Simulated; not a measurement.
# ReAs3Os2: one candidate of a structure search, part 4 of 4

Where does this trial cell of ReAs3Os2 go when cell and atoms are let free?

DFT PBE, scalar-relativistic, plane waves, PAW. The steps go on from the part before.

## 6. Final relaxation

The end of the coarse run is made exact in the group found at a tolerance of 0.06 Å and reduced to its primitive cell.

Contents of input.yaml:

```yaml
crystal:
  lattice:
    - [5.3454423146, 0.0, 0.0]
    - [-2.6727211573, 4.6292888389, 0.0]
    - [0.0, 0.0, 4.0538253806]
  atoms:
    - { symbol: Re, position: [0.0, 0.0, 0.0] }
    - { symbol: As, position: [0.5, 0.0, 0.5] }
    - { symbol: As, position: [0.5, 0.5, 0.5] }
    - { symbol: As, position: [0.0, 0.5, 0.5] }
    - { symbol: Os, position: [0.3333333333, 0.6666666667, 0.0] }
    - { symbol: Os, position: [0.6666666667, 0.3333333333, 0.0] }
basis:
  ecutwfc: 420
kpoints:
  mp_grid: { grid: [12, 12, 10] }
hamiltonian:
  xc: pbe
scf:
  occupations: { method: gaussian, width: 0.1 }
output:
  forces: true
  stress: true
  eigenvalues: true
relax:
  adjacent_minimum: "off"
  f_tol: 0.01
  max_steps: 80
  cell: { stress_tol: 0.05 }
```

Command:

```
> dft run input.yaml --threads 1 --pin off --max-ram 2560MiB --backend cpu --events-out ev --progress --plain --runs-dir out
```

The program printed:

```text
Warning: RAYON_NUM_THREADS=1 ignored (pool sized by the plan → 1); use --threads N
Engine: dft, aarch64-unknown-linux-gnu
Pseudopotentials: kind: paw
Pseudopotential: Re, paw, valence charge 15, recommended cutoff 420 eV (normal), Re.paw
Pseudopotential: As, paw, valence charge 15, recommended cutoff 420 eV (normal), As.paw
Pseudopotential: Os, paw, valence charge 16, recommended cutoff 420 eV (normal), Os.paw
Functional definition: PBE
  parameter kappa = 0.804
  parameter beta = 0.06672455060314922
  exchange = pbe_x(kappa = kappa, mu = beta*pi^2/3)
  correlation = pbe_c(beta = beta)
Crystal: 6 atoms, lattice volume = 100.314 Å³
Basis set: ecut = 420 eV, 1927 PW (Γ), exchange–correlation on 72×72×60 points (8 copies of the dense FFT grid, shifted against one another)
Bands: 56, of which v1, the nominal top of the filled ones, is band 46 counted from 1 (45 counted from 0)
Symmetry: 24 space group operations
Space group: P6/mmm (ITA 191), of the structure as read, at distance tolerance 4.6e-5 Å
k-points: 114 of 1440
Non-local potential: Re, projectors of the file, l = 0: 3, l = 1: 2, l = 2: 2, l = 3: 1
Non-local potential: As, projectors of the file, l = 0: 2, l = 1: 2, l = 2: 3, l = 3: 1
Non-local potential: Os, projectors of the file, l = 0: 3, l = 1: 2, l = 2: 2, l = 3: 1
PAW form: soft (Blöchl's): semilocal exchange-correlation on the pseudo side does not see the compensation charge
PAW one-centre angular grid: Re, 590 points (default); XC on 64 Gauss nodes
PAW one-centre angular grid: As, 590 points (default); XC on 64 Gauss nodes
PAW one-centre angular grid: Os, 590 points (default); XC on 64 Gauss nodes
Initial density: superposition of atomic densities (neutral atoms: chi_scale 0, normalization atom), corrected by the library's trained network
Initial wavefunctions: pseudopotential atomic-orbital guess
Functional: x = pbe(κ = 0.804, μ = 0.2195149727645171), c = pbe(β = 0.06672455060314922)
SCF iter   1: F=—  HF=-48198.036501 eV  |F-HF|=—  |Δ(HF+E_count)|=         —  Δρ=1.31e-2  dr2=1.18e-1  ethr=1.77e-3  ⟨swp⟩=5.5  Hψ=21376  notcnv=0  defer=12
preconditioner: auto → Kerker (q_TF=auto, 2.689 Å⁻¹)  [metal: Δε(μ)=0.003 eV  Ē_g=7.203 eV  σ=0.100 eV  W_gap=0.02  n_scr=26 (ndim 8)  ℏωp=22.9 eV  f_vac=0.000  D(μ)=6.73/eV (n_scr^D=70)]
SCF iter   2: F=—  HF=-48198.013423 eV  |F-HF|=—  |Δ(HF+E_count)|=   2.31e-2  Δρ=6.68e-3  dr2=3.44e-2  ethr=1.28e-4  ⟨swp⟩=1.0  Hψ=7412  notcnv=0  defer=15
SCF iter   3: F=—  HF=-48198.004971 eV  |F-HF|=—  |Δ(HF+E_count)|=   8.45e-3  Δρ=9.19e-4  dr2=1.36e-3  ethr=3.74e-5  ⟨swp⟩=2.1  Hψ=8133  notcnv=0  defer=15
SCF iter   4: F=—  HF=-48198.004781 eV  |F-HF|=—  |Δ(HF+E_count)|=   1.90e-4  Δρ=2.37e-4  dr2=7.16e-5  ethr=1.48e-6  ⟨swp⟩=2.0  Hψ=9937  notcnv=0  defer=15
SCF iter   5: F=—  HF=-48198.004706 eV  |F-HF|=—  |Δ(HF+E_count)|=   7.57e-5  Δρ=1.32e-4  dr2=1.63e-5  ethr=7.78e-8  ⟨swp⟩=2.0  Hψ=9773  notcnv=0  defer=15
SCF iter   6: F=—  HF=-48198.004658 eV  |F-HF|=—  |Δ(HF+E_count)|=   4.80e-5  Δρ=2.39e-5  dr2=7.63e-7  ethr=1.78e-8  ⟨swp⟩=2.8  Hψ=10337  notcnv=0  defer=15
SCF iter   7: F=-48198.004658 eV  HF=-48198.004658 eV  |F-HF|=1.12e-8  |Δ(HF+E_count)|=   9.63e-8  Δρ=5.80e-6  dr2=4.59e-8  ethr=1.09e-10  ⟨swp⟩=8.3  Hψ=26220  notcnv=0
SCF 1 converged in 7 iterations: F = -48198.004658 eV  dr2 = 4.59e-8
relax step   1: F+E_penalty+E_count = -48198.00465754 eV  Δ(F+E_penalty+E_count) = +0.000e0 eV  max|allowed force component| = 1.095e-16 eV/Å  Δτ_max = 0.0000 Å  P = +0.609 GPa  Ω = 100.314 Å³  (7 SCF iters, dr2 threshold 1.00e-7 eV, accepted)
Crystal: 6 atoms, lattice volume = 100.771 Å³
Basis set: ecut = 420 eV, 1975 PW (Γ), exchange–correlation on 72×72×60 points (8 copies of the dense FFT grid, shifted against one another)
Initial density: handed on by an earlier stage of this run
Initial wavefunctions: those handed on with the density
iter 1 solved again at ethr=9.76e-7 eV; its pass at ethr=3.10e-3 eV (dr2=8.98e-4 eV) is discarded
SCF iter   1: F=—  HF=-48198.005875 eV  |F-HF|=—  |Δ(HF+E_count)|=         —  Δρ=7.82e-4  dr2=9.26e-4  ethr=9.76e-7  ⟨swp⟩=2.5  Hψ=25584  notcnv=0
preconditioner: auto → Kerker (q_TF=auto, 2.687 Å⁻¹)  [metal: Δε(μ)=0.003 eV  Ē_g=7.170 eV  σ=0.100 eV  W_gap=0.02  n_scr=26 (ndim 8)  ℏωp=22.8 eV  f_vac=0.000  D(μ)=6.58/eV (n_scr^D=70)]
SCF iter   2: F=—  HF=-48198.005814 eV  |F-HF|=—  |Δ(HF+E_count)|=   6.06e-5  Δρ=3.85e-4  dr2=2.27e-4  ethr=9.76e-7  ⟨swp⟩=1.0  Hψ=6384  notcnv=0
SCF iter   3: F=—  HF=-48198.005750 eV  |F-HF|=—  |Δ(HF+E_count)|=   6.37e-5  Δρ=5.58e-5  dr2=4.26e-6  ethr=2.47e-7  ⟨swp⟩=1.0  Hψ=6384  notcnv=0
SCF iter   4: F=—  HF=-48198.005750 eV  |F-HF|=—  |Δ(HF+E_count)|=   5.98e-7  Δρ=1.49e-5  dr2=3.47e-7  ethr=4.63e-9  ⟨swp⟩=2.0  Hψ=10059  notcnv=0
iter 5 did not close the SCF: its close was put off for the readings that it lacked (scf_convergence_deferred on its scf_iter line)
SCF iter   5: F=-48198.005749 eV  HF=-48198.005749 eV  |F-HF|=5.58e-8  |Δ(HF+E_count)|=   3.74e-7  Δρ=9.49e-6  dr2=1.45e-7  ethr=3.78e-10  ⟨swp⟩=2.0  Hψ=9753  notcnv=0
SCF iter   6: F=-48198.005749 eV  HF=-48198.005749 eV  |F-HF|=6.44e-9  |Δ(HF+E_count)|=   2.21e-8  Δρ=2.61e-6  dr2=1.27e-8  ethr=1.58e-10  ⟨swp⟩=2.0  Hψ=18043  notcnv=0
SCF 2 converged in 6 iterations: F = -48198.005749 eV  dr2 = 1.27e-8
relax step   2: F+E_penalty+E_count = -48198.00574942 eV  Δ(F+E_penalty+E_count) = -1.092e-3 eV  max|allowed force component| = 7.401e-17 eV/Å  Δτ_max = 0.0000 Å  P = -0.197 GPa  Ω = 100.771 Å³  energy of the carried Pulay correction = -1.650e-4 eV  (6 SCF iters, dr2 threshold 6.00e-7 eV, accepted)
Crystal: 6 atoms, lattice volume = 100.643 Å³
iter 1 solved again at ethr=3.67e-8 eV; its pass at ethr=3.10e-3 eV (dr2=3.38e-5 eV) is discarded
SCF iter   1: F=—  HF=-48198.006021 eV  |F-HF|=—  |Δ(HF+E_count)|=         —  Δρ=1.92e-4  dr2=3.79e-5  ethr=3.67e-8  ⟨swp⟩=3.0  Hψ=26819  notcnv=0
preconditioner: auto → Kerker (q_TF=auto, 2.688 Å⁻¹)  [metal: Δε(μ)=0.001 eV  Ē_g=7.177 eV  σ=0.100 eV  W_gap=0.01  n_scr=26 (ndim 8)  ℏωp=22.8 eV  f_vac=0.000  D(μ)=6.55/eV (n_scr^D=70)]
SCF iter   2: F=—  HF=-48198.005969 eV  |F-HF|=—  |Δ(HF+E_count)|=   5.14e-5  Δρ=9.43e-5  dr2=1.25e-5  ethr=3.67e-8  ⟨swp⟩=1.0  Hψ=6384  notcnv=0
SCF iter   3: F=—  HF=-48198.005966 eV  |F-HF|=—  |Δ(HF+E_count)|=   3.12e-6  Δρ=2.38e-5  dr2=1.45e-6  ethr=1.36e-8  ⟨swp⟩=1.7  Hψ=6487  notcnv=0
SCF iter   4: F=—  HF=-48198.005966 eV  |F-HF|=—  |Δ(HF+E_count)|=   3.86e-7  Δρ=9.36e-6  dr2=1.90e-7  ethr=1.58e-9  ⟨swp⟩=2.0  Hψ=9948  notcnv=0
iter 5 did not close the SCF: its close was put off for the readings that it lacked (scf_convergence_deferred on its scf_iter line)
SCF iter   5: F=-48198.005966 eV  HF=-48198.005966 eV  |F-HF|=1.01e-8  |Δ(HF+E_count)|=   1.21e-7  Δρ=4.89e-6  dr2=2.92e-8  ethr=2.06e-10  ⟨swp⟩=2.0  Hψ=10252  notcnv=0
SCF iter   6: F=-48198.005966 eV  HF=-48198.005966 eV  |F-HF|=5.75e-10  |Δ(HF+E_count)|=   1.38e-9  Δρ=1.02e-6  dr2=1.51e-9  ethr=3.18e-11  ⟨swp⟩=2.0  Hψ=18095  notcnv=0
SCF 3 converged in 6 iterations: F = -48198.005966 eV  dr2 = 1.51e-9
relax step   3: F+E_penalty+E_count = -48198.00596552 eV  Δ(F+E_penalty+E_count) = -2.161e-4 eV  max|allowed force component| = 7.401e-17 eV/Å  Δτ_max = 0.0000 Å  P = -0.014 GPa  Ω = 100.643 Å³  energy of the carried Pulay correction = -1.222e-4 eV  (6 SCF iters, dr2 threshold 1.86e-7 eV, accepted)
Initial wavefunctions: pseudopotential atomic-orbital guess (no wavefunctions were taken with the density)
iter 1 solved again at ethr=1.59e-7 eV; its pass at ethr=3.10e-3 eV (dr2=1.46e-4 eV) is discarded
SCF iter   1: F=—  HF=-48198.006110 eV  |F-HF|=—  |Δ(HF+E_count)|=         —  Δρ=7.00e-5  dr2=1.17e-7  ethr=1.59e-7  ⟨swp⟩=3.1  Hψ=35819  notcnv=0
preconditioner: auto → Kerker (q_TF=auto, 2.688 Å⁻¹)  [metal: Δε(μ)=0.001 eV  Ē_g=7.177 eV  σ=0.100 eV  W_gap=0.01  n_scr=26 (ndim 8)  ℏωp=22.8 eV  f_vac=0.000  D(μ)=6.53/eV (n_scr^D=70)]
SCF iter   2: F=—  HF=-48198.006077 eV  |F-HF|=—  |Δ(HF+E_count)|=   3.28e-5  Δρ=3.56e-5  dr2=3.13e-8  ethr=1.27e-10  ⟨swp⟩=2.5  Hψ=11577  notcnv=0
SCF iter   3: F=—  HF=-48198.006081 eV  |F-HF|=—  |Δ(HF+E_count)|=   4.08e-6  Δρ=1.24e-6  dr2=4.02e-10  ethr=3.41e-11  ⟨swp⟩=1.0  Hψ=6384  notcnv=0
SCF iter   4: F=—  HF=-48198.006081 eV  |F-HF|=—  |Δ(HF+E_count)|=   3.58e-9  Δρ=3.68e-7  dr2=1.25e-10  ethr=1.00e-12  ⟨swp⟩=2.0  Hψ=8293  notcnv=0
iter 5 did not close the SCF: its close was put off for the readings that it lacked (scf_convergence_deferred on its scf_iter line)
SCF iter   5: F=-48198.006081 eV  HF=-48198.006081 eV  |F-HF|=0.00e0  |Δ(HF+E_count)|=  4.37e-11  Δρ=1.40e-7  dr2=2.77e-11  ethr=1.00e-12  ⟨swp⟩=1.0  Hψ=6384  notcnv=0
iter 6 did not close the SCF: its close was put off for the readings that it lacked (scf_convergence_deferred on its scf_iter line)
SCF iter   6: F=-48198.006081 eV  HF=-48198.006081 eV  |F-HF|=7.28e-12  |Δ(HF+E_count)|=  1.46e-11  Δρ=3.92e-8  dr2=2.64e-12  ethr=1.00e-12  ⟨swp⟩=1.0  Hψ=6384  notcnv=0
iter 7 did not close the SCF: its close was put off for the readings that it lacked (scf_convergence_deferred on its scf_iter line)
SCF iter   7: F=-48198.006081 eV  HF=-48198.006081 eV  |F-HF|=0.00e0  |Δ(HF+E_count)|=  7.28e-12  Δρ=1.18e-8  dr2=2.80e-13  ethr=1.00e-12  ⟨swp⟩=1.0  Hψ=6384  notcnv=0
iter 8 did not close the SCF: its close was put off for the readings that it lacked (scf_convergence_deferred on its scf_iter line)
SCF iter   8: F=-48198.006081 eV  HF=-48198.006081 eV  |F-HF|=7.28e-12  |Δ(HF+E_count)|=    0.00e0  Δρ=4.44e-9  dr2=3.40e-14  ethr=1.00e-12  ⟨swp⟩=1.0  Hψ=6384  notcnv=0
SCF iter   9: F=-48198.006081 eV  HF=-48198.006081 eV  |F-HF|=7.28e-12  |Δ(HF+E_count)|=  7.28e-12  Δρ=1.01e-9  dr2=1.15e-15  ethr=1.00e-12  ⟨swp⟩=1.0  Hψ=13224  notcnv=0
SCF 4 converged in 9 iterations: F = -48198.006081 eV  dr2 = 1.15e-15
relax step   4: F+E_penalty+E_count = -48198.00608119 eV  Δ(F+E_penalty+E_count) = -1.157e-4 eV  max|allowed force component| = 5.551e-17 eV/Å  Δτ_max = 0.0000 Å  P = -0.014 GPa  Ω = 100.643 Å³  stress off target by 2.56e-2 GPa  SCF on the basis re-selected at this cell (its energy is not comparable with the rows above)  (9 SCF iters)
basis re-selected at this cell: Δ(F+E_penalty+E_count) = -1.157e-4 eV, ΔP = -0.000 GPa vs the last step (what re-selecting the basis moved, of the pressure what is left beyond the Pulay correction that the steps carried, after the strain that the cell walked since its last selection, with what the two solves' SCF thresholds leave and, on support functions, any second-order correction that the steps lacked; it is no measure of the basis error at this ecutwfc). This SCF's stress stands 2.56e-2 GPa from its target on what of the cell is left free (relax.cell.stress_tol is 5.00e-2 GPa) and its largest allowed force component is 5.55e-17 eV/Å (relax.f_tol is 1.00e-2 eV/Å): within both
SCF converged after 9 iterations
Free energy (F): -48198.006081 eV
Harris-Foulkes:  -48198.006081 eV  (|F-HF|=7.28e-12)
Internal energy: -48197.973424 eV  (E = F + TS)
E sigma→0 (E₀):  -48197.989753 eV
Entropy (-TS):   -0.032657 eV (-5.443 meV/atom)
Fermi energy:    18.046640 eV
--- Per-component energies (eV) ---
  E_band       = -930.113530
  E_kinetic    = 1978.032522
  E_local      = -7601.646292  (includes V_loc(G=0)·N_el)
  E_nonlocal   = -1959.181284
  E_hartree    = 3815.402015
  E_xc         = -1172.437558
  E_vxc        = -1106.889597  (∫ρ·V_xc dr)
  E_paw        = -32191.921202  (= ΣΔE_a)
  E_vpaw       = 128.767229  (= ΣTr[D̂ρ^β])
  E_aug_tail   = -0.000140  (compensation charges beyond the density's cutoff)
  E_ewald      = -11066.221486
  E_smearing   = -0.032657  (= −TS)
  E_closure    = -0.000000  (closes the sum)
  Σ components = -48198.006081   (vs F -48198.006081, Δ=0.00e0)
--- Forces (eV/Å), atoms counted from 1 ---
  atom   1  Re     0.00000000     0.00000000     0.00000000
  atom   2  As    -0.00000000     0.00000000     0.00000000
  atom   3  As    -0.00000000     0.00000000     0.00000000
  atom   4  As    -0.00000000     0.00000000     0.00000000
  atom   5  Os    -0.00000000     0.00000000    -0.00000000
  atom   6  Os     0.00000000    -0.00000000     0.00000000
  max |Σ_I F_I| component: 3.18e-29 eV/Å
--- Stress (GPa, compression-positive) ---
       -0.025611       0.000000       0.000000
        0.000000      -0.025611       0.000000
        0.000000       0.000000       0.008625
  P = ⅓ Tr σ = -0.0142 GPa (-0.142 kbar)
--- Band table (eV; the first three rows and the last of 114) ---
  k-point 0: bands = ["-68.0813", "-68.0732", "-61.9347", "-27.7805", "-27.7625", "-27.5488", "-27.5488", "-27.4438", "-27.4438", "-23.8061", "-23.8061", "-23.7156", "-18.8048", "-18.7990", "-18.7990", "-18.7326", "-18.7326", "-18.6935", "-18.6935", "-18.6882", "-18.6878", "-18.6831", "-18.6706", "-18.6572", "-18.6572", "-18.6249", "-18.6249", "2.2223", "7.6313", "7.6313", "8.2715", "12.2315", "12.2315", "12.3261", "12.5609", "12.5609", "13.5667", "15.3725", "15.3725", "15.8561", "15.9767", "15.9767", "16.9627", "16.9627", "17.2256", "17.2256", "18.0082", "18.0082", "19.0065", "19.6534", "21.0909", "21.8491", "23.2127", "23.3359", "23.3359", "23.8980"]
  k-point 1: bands = ["-68.0813", "-68.0732", "-61.9347", "-27.7818", "-27.7626", "-27.5486", "-27.5486", "-27.4439", "-27.4439", "-23.8061", "-23.8061", "-23.7162", "-18.8044", "-18.7990", "-18.7990", "-18.7327", "-18.7327", "-18.6933", "-18.6933", "-18.6897", "-18.6878", "-18.6831", "-18.6706", "-18.6569", "-18.6569", "-18.6251", "-18.6251", "2.3067", "7.5808", "7.5808", "8.3986", "11.8932", "12.1780", "12.1780", "12.6388", "12.6388", "13.6390", "15.2839", "15.2839", "16.0220", "16.0220", "16.0420", "17.2069", "17.2069", "17.2694", "17.2694", "17.9450", "17.9450", "18.8232", "19.8262", "21.4104", "21.8878", "22.0397", "23.4045", "23.4045", "23.4290"]
  k-point 2: bands = ["-68.0813", "-68.0732", "-61.9347", "-27.7854", "-27.7628", "-27.5478", "-27.5478", "-27.4442", "-27.4442", "-23.8060", "-23.8060", "-23.7177", "-18.8032", "-18.7990", "-18.7990", "-18.7329", "-18.7329", "-18.6949", "-18.6927", "-18.6927", "-18.6868", "-18.6831", "-18.6707", "-18.6560", "-18.6560", "-18.6256", "-18.6256", "2.5438", "7.4555", "7.4555", "8.7637", "10.9451", "12.0394", "12.0394", "12.8329", "12.8329", "13.8138", "15.1664", "15.1664", "16.1407", "16.1407", "16.4677", "17.4135", "17.4135", "17.5234", "17.5234", "18.0099", "18.0099", "18.0830", "20.0209", "20.8453", "21.9933", "22.4580", "22.4767", "22.4767", "23.6119"]
  k-point 113: bands = ["-68.0772", "-68.0772", "-61.9346", "-27.7792", "-27.7792", "-27.5562", "-27.4960", "-27.4960", "-27.4332", "-23.8063", "-23.8063", "-23.7219", "-18.7891", "-18.7659", "-18.7659", "-18.7379", "-18.7379", "-18.7349", "-18.6879", "-18.6868", "-18.6868", "-18.6753", "-18.6753", "-18.6601", "-18.6601", "-18.6572", "-18.6354", "4.6249", "4.6249", "6.5951", "10.7697", "10.7697", "12.3596", "12.3596", "13.3162", "13.4882", "14.7063", "14.7239", "14.7926", "14.7926", "16.0471", "16.0471", "17.0309", "17.0309", "17.8643", "18.0526", "18.2757", "18.4154", "18.4154", "19.1210", "19.1210", "19.9087", "19.9087", "22.2555", "23.2885", "24.1735"]
--- Relaxed structure (3 steps of the walk, 3 accepted, 1 SCFs on fresh bases) ---
  F+E_penalty+E_count = -48198.00608119 eV   max|allowed force component| = 5.551e-17 eV/Å   (the final SCF, on the basis selected at the relaxed cell)
  cell:  # Å, volume = 100.6434 Å³
    - [5.342667544138345, 0.0, 0.0]
    - [-2.6713337720691723, 4.626885817198425, 0.0]
    - [0.0, 0.0, 4.071350396351714]
  atoms:
    - { symbol: Re, position: [8.354703965488138e-36, -1.805692241307594e-36, 0.0] }
    - { symbol: As, position: [0.5, -1.805692241307594e-36, 0.5000000000000001] }
    - { symbol: As, position: [0.5, 0.5, 0.5000000000000001] }
    - { symbol: As, position: [0.0, 0.5, 0.5000000000000001] }
    - { symbol: Os, position: [0.3333333333333333, 0.6666666666666667, 0.0] }
    - { symbol: Os, position: [0.6666666666666667, 0.3333333333333333, 0.0] }
```

It took 2.5 min on 1 thread of Arm Neoverse V1, shared host; peak memory 0.68 GiB.

Step by step:

```
step  E - E(step 1) (eV/cell)  largest force component (eV/Å)  pressure (GPa)  volume (Å³)
   1                   0.0000                          0.0000            0.61       100.31
   2                  -0.0011                          0.0000           -0.20       100.77
   3                  -0.0013                          0.0000           -0.01       100.64
   4                  -0.0014                          0.0000           -0.01       100.64
```

Step 1 is the start. Step 4 repeats the geometry before it on a plane-wave basis chosen anew for that cell, so its energy need not be comparable with the rows above.

|  | before | after | change |
| --- | --- | --- | --- |
| a (Å) | 5.345 | 5.343 | -0.1 % |
| b (Å) | 5.345 | 5.343 | -0.1 % |
| c (Å) | 4.054 | 4.071 | +0.4 % |
| volume (Å³/atom) | 16.72 | 16.77 | +0.3 % |
| shortest distance (Å) | 2.547 | 2.554 | +0.3 % |
| space group (0.01 Å) | P6/mmm | P6/mmm | same |

Forces and stress were held to the start's 24 operations: a distortion of lower symmetry was not tested.

## 7. Changed: preconditioner none

input.yaml, as its differences from that of step 6:

```diff
@@ -2,5 +2,5 @@
   lattice:
-    - [5.3454423146, 0.0, 0.0]
-    - [-2.6727211573, 4.6292888389, 0.0]
-    - [0.0, 0.0, 4.0538253806]
+    - [5.3426675441, 0.0, 0.0]
+    - [-2.6713337721, 4.6268858172, 0.0]
+    - [0.0, 0.0, 4.0713503964]
   atoms:
@@ -20,10 +20,6 @@
   occupations: { method: gaussian, width: 0.1 }
+  mixing: { preconditioner: none }
 output:
   forces: true
+  eigenvalues: true
   stress: true
-  eigenvalues: true
-relax:
-  adjacent_minimum: "off"
-  f_tol: 0.01
-  max_steps: 80
-  cell: { stress_tol: 0.05 }
```

Command:

```
> dft run input.yaml --threads 1 --pin off --max-ram 2560MiB --backend cpu --events-out ev --progress --plain --runs-dir out
```

The program printed, cut to the lines that bear on the results:

```text
Warning: RAYON_NUM_THREADS=1 ignored (pool sized by the plan → 1); use --threads N
[...]
Pseudopotentials: kind: paw
Pseudopotential: Re, paw, valence charge 15, recommended cutoff 420 eV (normal), Re.paw
Pseudopotential: As, paw, valence charge 15, recommended cutoff 420 eV (normal), As.paw
Pseudopotential: Os, paw, valence charge 16, recommended cutoff 420 eV (normal), Os.paw
Functional definition: PBE
[...]
Crystal: 6 atoms, lattice volume = 100.643 Å³
[...]
  atom   3  As     0.00000000    -0.00000000    -0.00000000
  atom   4  As     0.00000000     0.00000000     0.00000000
  atom   5  Os     0.00000000    -0.00000000    -0.00000000
  atom   6  Os    -0.00000000     0.00000000     0.00000000
[...]
--- Stress (GPa, compression-positive) ---
       -0.025666       0.000000       0.000000
        0.000000      -0.025666       0.000000
        0.000000       0.000000       0.008714
  P = ⅓ Tr σ = -0.0142 GPa (-0.142 kbar)
--- Band table (eV; the first three rows and the last of 114) ---
[...]
```

Run time: 38 s. Hardware: 1 thread of Arm Neoverse V1, shared host; peak memory 0.65 GiB.

```csv
run,ending,energy change,pressure (GPa),gap (eV),force (eV/Å),cycles,time
step 6,converged,0,0.0,0.00,0.00,-,2.5 min
variant,converged,0.0 meV/atom,0.0,0.00,0.00,10,38 s
```

With the changed mixing the energy agrees within 0.5 meV/atom.

## 8. Outcome

What follows sums up all 4 parts. Changes of volume or cell count from the first structure of part 1.

```
                              quantity                                                                       value
symmetry at the end (tolerance 0.05 Å)                                                space group P6/mmm (No. 191)
                     conventional cell  a = 5.343 Å, b = 5.343 Å, c = 4.071 Å, α = 90.00°, β = 90.00°, γ = 120.00°
                                volume                                                               16.77 Å³/atom
              energy over the elements                                                               +1.26 eV/atom
                       gap on the mesh                                                                none (metal)
```

What this shows: The space group P6/mmm (No. 191) is kept, and the volume per atom shrinks by 11.9 % from the first guess. With a positive formation energy it can't be a ground state. No finished test with a distortion of lower symmetry is shown, so the end may be a saddle point. Spin-orbit coupling is left out for Os, Re. Other magnetic orders were not searched.
